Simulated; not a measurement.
# Ni3Ge: the cost of one run

Method: DFT PBE, scalar-relativistic, plane waves, PAW.

5 further runs of the same task are left out: 1 that didn't finish, 4 set aside as unsound or not needed.

## Step 1: The system as given

The structure is cubic, space group Pm-3m (No. 221). The conventional cell has a = 3.580 Å, b = 3.580 Å, c = 3.580 Å, α = 90.00°, β = 90.00°, γ = 90.00°. Around Ni (site symmetry 4/mmm) lie 8 Ni at 2.53 Å and 4 Ge at 2.53 Å. Ge (site symmetry m-3m) has 12 Ni at 2.53 Å as nearest neighbours.

As a file:

```
Ni Ge
1.0
     3.58043    0.00000    0.00000
     0.00000    3.58043    0.00000
     0.00000    0.00000    3.58043
Ni Ge
3 1
Cartesian
  1.7902 0.0000 1.7902
  0.0000 1.7902 1.7902
  1.7902 1.7902 0.0000
  0.0000 0.0000 0.0000
```

It goes back to an entry of the Materials Project, which need not be the stable form.

It is the result of an earlier relaxation at this level (volume 11.47 Å³/atom; gap on the mesh: none (metal)).

## Step 2: The cell under 2 GPa

At a set pressure the run lowers the enthalpy E + PV, so the energy alone may rise along the way.

Contents of input.yaml:

```yaml
crystal:
  lattice:
    - [3.5804326632, 0.0, 0.0]
    - [0.0, 3.5804326632, 0.0]
    - [0.0, 0.0, 3.5804326632]
  atoms:
    - { symbol: Ni, position: [0.5, 0.0, 0.5] }
    - { symbol: Ni, position: [0.0, 0.5, 0.5] }
    - { symbol: Ni, position: [0.5, 0.5, 0.0] }
    - { symbol: Ge, position: [0.0, 0.0, 0.0] }
basis:
  ecutwfc: 420
kpoints:
  mp_grid: { grid: [12, 12, 12] }
hamiltonian:
  xc: pbe
scf:
  occupations: { method: fermi_dirac, width: 0.15 }
output:
  forces: true
  stress: true
  eigenvalues: true
relax:
  adjacent_minimum: "off"
  f_tol: 0.001
  max_steps: 60
  cell: { stress_tol: 0.02, p_target: 2.0 }
```

Launch:

```
$ dft run input.yaml --threads 2 --pin off --max-ram 7168MiB --backend cpu --events-out ev --progress --plain --runs-dir out
```

What time and memory should one allow on 2 threads of Arm Neoverse V2, shared host?

About 25 s, with a peak of 0.42 GiB.
